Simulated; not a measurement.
# C4H8ClNOZr: one molecule under many settings, part 2 of 2

Gaussian basis; the settings change from run to run.

**9. CCSD/def2-TZVP**

This run has charge -1, multiplicity 2, coordinates scaled by 0.96, 1 DIIS vectors.

Input file in.yaml:

```yaml
crystal:
  periodic: [false, false, false]
  atoms:
    - {symbol: C, position_ang: [-2.237926, -2.583316, 0.295759]}
    - {symbol: C, position_ang: [-1.719927, -1.637762, -0.151887]}
    - {symbol: Zr, position_ang: [-0.843679, 0.101097, -0.977041]}
    - {symbol: O, position_ang: [-0.121690, -0.249870, -2.620991]}
    - {symbol: Cl, position_ang: [-2.351371, 1.814367, -0.933299]}
    - {symbol: N, position_ang: [0.605463, 0.507615, 0.205184]}
    - {symbol: C, position_ang: [1.975088, 0.565384, 0.031918]}
    - {symbol: C, position_ang: [0.185520, 0.817725, 1.492385]}
    - {symbol: H, position_ang: [-2.693357, -3.412848, 0.687882]}
    - {symbol: H, position_ang: [-0.024824, -0.363504, -3.524242]}
    - {symbol: H, position_ang: [2.229213, 0.322762, -0.955069]}
    - {symbol: H, position_ang: [2.467686, -0.111194, 0.673065]}
    - {symbol: H, position_ang: [2.347003, 1.529922, 0.240240]}
    - {symbol: H, position_ang: [0.459244, 1.798402, 1.763808]}
    - {symbol: H, position_ang: [-0.863851, 0.754152, 1.574084]}
    - {symbol: H, position_ang: [0.587410, 0.147088, 2.198216]}
basis:
  gaussian: {orbitals: def2-TZVP}
total_charge: -1
magnetization: {spin_polarized: true, initial_magnetization: 1}
hamiltonian: {xc: {name: HF}}
correlation: {method: ccsd, diis_vectors: 1}
```

The run is started by

```console
> dft run in.yaml --threads 2 --pin off --events-out ev --progress --plain --max-ram 22528MiB --backend cuda --devices 0, --max-vram 18GiB
```

Log, cut to the lines that bear on the results:

```text
Functional definition: HF
  name "HF"
  cite "Fock, Z. Phys. 61, 126 (1930) doi:10.1007/BF01340294"
  parent pbe
[...]
2165 factors; integrals over basis functions are off by at most 1.1e-3 eV
[...]
mean field -21541.74784998 eV, -791.6446319658 hartree, gradient 2.2e-6 eV, S^2 0.785908; 13 other end points of the search recorded, 0 dependent functions left out
determinant -21541.74784998 eV, -791.6446319658 hartree, with singles and doubles -21586.55235651 eV, -793.2911672111 hartree
determinant -21541.59767361 eV, -791.6391130859 hartree, with singles and doubles -21586.36352865 eV, -793.2842279151 hartree
determinant -21541.48145247 eV, -791.6348420376 hartree, with singles and doubles -21586.46286642 eV, -793.2878785107 hartree
determinant -21540.88684377 eV, -791.6129905709 hartree, with singles and doubles -21585.75016200 eV, -793.2616871066 hartree
determinant -21541.74784998 eV, -791.6446319658 hartree, with singles and doubles -21586.36430408 eV, -793.2842564117 hartree
determinant -21541.59767361 eV, -791.6391130859 hartree, with singles and doubles -21586.16507012 eV, -793.2769346987 hartree
determinant -21541.48145247 eV, -791.6348420376 hartree, with singles and doubles -21586.33846775 eV, -793.2833069440 hartree
11 core orbitals not correlated: weight in the atoms' cores, before any rotation towards them, 1.000 or more for the frozen orbitals, at most 0.000 for the correlated occupied ones
reference -21541.74784998 eV, -791.6446319658 hartree; 28, 27 occupied and 272, 273 virtual orbitals, 2165 factors
second order -43.34774401 eV of doubles, -0.00000000 eV of singles
cycle   1  -44.61645659 eV  change   -2.5e-6 eV  update   5.0e-6
Total energy: -21586.36430658 eV, -793.2842565034 hartree
```

Wall time 6.3 min (1 × H100 (card shared with other runs) with 2 threads of AMD EPYC 7R13, shared host); peak host memory 5 GiB.

⟨S²⟩ 0.786, T1 0.019.

**10. wPBEh/def2-TZVPP**

Set apart from the defaults: multiplicity 3, high accuracy.

Input file in.yaml:

```yaml
crystal:
  periodic: [false, false, false]
  atoms:
    - {symbol: C, position_ang: [-2.331173, -2.690955, 0.308082]}
    - {symbol: C, position_ang: [-1.791590, -1.706002, -0.158216]}
    - {symbol: Zr, position_ang: [-0.878833, 0.105310, -1.017751]}
    - {symbol: O, position_ang: [-0.126761, -0.260281, -2.730199]}
    - {symbol: Cl, position_ang: [-2.449345, 1.889965, -0.972187]}
    - {symbol: N, position_ang: [0.630690, 0.528766, 0.213733]}
    - {symbol: C, position_ang: [2.057383, 0.588942, 0.033248]}
    - {symbol: C, position_ang: [0.193250, 0.851797, 1.554568]}
    - {symbol: H, position_ang: [-2.805581, -3.555050, 0.716543]}
    - {symbol: H, position_ang: [-0.025858, -0.378650, -3.671086]}
    - {symbol: H, position_ang: [2.322097, 0.336211, -0.994863]}
    - {symbol: H, position_ang: [2.570506, -0.115827, 0.701110]}
    - {symbol: H, position_ang: [2.444795, 1.593669, 0.250250]}
    - {symbol: H, position_ang: [0.478379, 1.873335, 1.837300]}
    - {symbol: H, position_ang: [-0.899845, 0.785575, 1.639671]}
    - {symbol: H, position_ang: [0.611885, 0.153217, 2.289808]}
basis:
  gaussian: {orbitals: def2-TZVPP}
magnetization: {spin_polarized: true, initial_magnetization: 2}
hamiltonian: {xc: {name: wPBEh}}
accuracy: high
output: {forces: true}
```

Same command.

Log, cut to the lines that bear on the results:

```text
Functional definition: wPBEh
  name "wPBEh"
  cite "Heyd, Scuseria & Ernzerhof, J. Chem. Phys. 118, 8207 (2003) doi:10.1063/1.1564060"
  cite "Krukau, Vydrov, Izmaylov & Scuseria, J. Chem. Phys. 125, 224106 (2006) doi:10.1063/1.2404663"
  cite "Heyd & Scuseria, J. Chem. Phys. 120, 7274 (2004) doi:10.1063/1.1668634"
  cite "Ernzerhof & Perdew, J. Chem. Phys. 109, 3313 (1998) doi:10.1063/1.476928"
  cite "Perdew, Burke & Ernzerhof, Phys. Rev. Lett. 77, 3865 (1996) doi:10.1103/PhysRevLett.77.3865"
  parent pbe
[...]
6896 factors; integrals over basis functions are off by at most 1.6e-7 eV
166 factors; integrals over basis functions are off by at most 2.0e-9 eV
[...]
mean field -21609.29043691 eV, -794.1267762532 hartree, gradient 7.0e-8 eV, S^2 2.015524; 10 other end points of the search recorded, 0 dependent functions left out
[...]
Atom 6 at     2.057383     0.588942     0.033248 Å, force    -0.112737    -0.032158    -0.347145 eV/Å
Atom 7 at     0.193250     0.851797     1.554568 Å, force    -0.233116    -0.143909     0.064090 eV/Å
Atom 8 at    -2.805581    -3.555050     0.716543 Å, force     0.041911     0.056067    -0.019780 eV/Å
Atom 9 at    -0.025858    -0.378650    -3.671086 Å, force    -0.139768    -0.023211     0.100032 eV/Å
Atom 10 at     2.322097     0.336211    -0.994863 Å, force    -0.103360     0.007506     0.048228 eV/Å
Atom 11 at     2.570506    -0.115827     0.701110 Å, force    -0.117898     0.056338     0.075326 eV/Å
Atom 12 at     2.444795     1.593669     0.250250 Å, force    -0.091830    -0.036291     0.114805 eV/Å
Atom 13 at     0.478379     1.873335     1.837300 Å, force     0.141572    -0.059587    -0.080141 eV/Å
Atom 14 at    -0.899845     0.785575     1.639671 Å, force     0.125384    -0.010147    -0.107105 eV/Å
Atom 15 at     0.611885     0.153217     2.289808 Å, force     0.119707     0.018252    -0.043546 eV/Å
Dipole moment:     1.348302     0.151356     0.452764 e Å
```

It took 55 s on 1 × H100 (card shared with other runs) with 2 threads of AMD EPYC 7R13, shared host; peak host memory 1.8 GiB.

Largest force 4.862 eV/Å, dipole 6.87 D, ⟨S²⟩ 2.016.

**11. The runs in one table**

```
                 level  charge  multiplicity               geometry  functions  energy (eV)     time
     B3LYP5/def2-TZVPD       0             1  relaxed, point charge        383   -21619.570      7 s
B2GP-PLYP/ANO-RCC-VTZP       0             1                relaxed        394  -118275.246     15 s
    CAM-B3LYP/def2-SVP       1             2                relaxed        173   -21599.220     23 s
       wB97/cc-pVTZ-DK       0             1                relaxed        403  -118310.120     11 s
    PBE-QIDH/def2-SVPD       0             1                relaxed        248   -21591.421     50 s
      SPW92/def2-mTZVP       0             3                relaxed        198   -21510.449     40 s
    B97M-V/def2-mTZVPP       0             1                 shaken        224   -21620.945     23 s
        CCSD/def2-TZVP      -1             2                 scaled        311   -21586.364  6.3 min
      wPBEh/def2-TZVPP       0             3                relaxed        396   -21609.290     55 s
```

**12. Outcome**

What follows sums up all 2 parts.

| quantity | value |
| --- | --- |
| runs | 9 |
| quickest | B3LYP5/def2-TZVPD, 7 s |
| slowest | CCSD/def2-TZVP, 6.3 min |
| spread of total energies, same state and geometry | 96718.7 eV |
| dipole, same state and geometry | 2.92 to 3.00 D |

In words: CCSD/def2-TZVP took 54 times as long as B3LYP5/def2-TZVPD. The jobs differ in tasks and options as well as level. Total energies at one charge and spin differ by 96719 eV between levels, so only differences within one level mean anything. Some of these runs are scalar-relativistic and others not, which shifts the totals of all-electron atoms past neon by eV; core potentials, where a basis has them, take the core out of the total altogether. At the PBE0-D4/def2-TZVP geometry and in the same state, runs without warnings or point charges leave forces up to 1.32 eV/Å (PBE-QIDH/def2-SVPD), against 3.2 eV/Å where the atoms were moved.
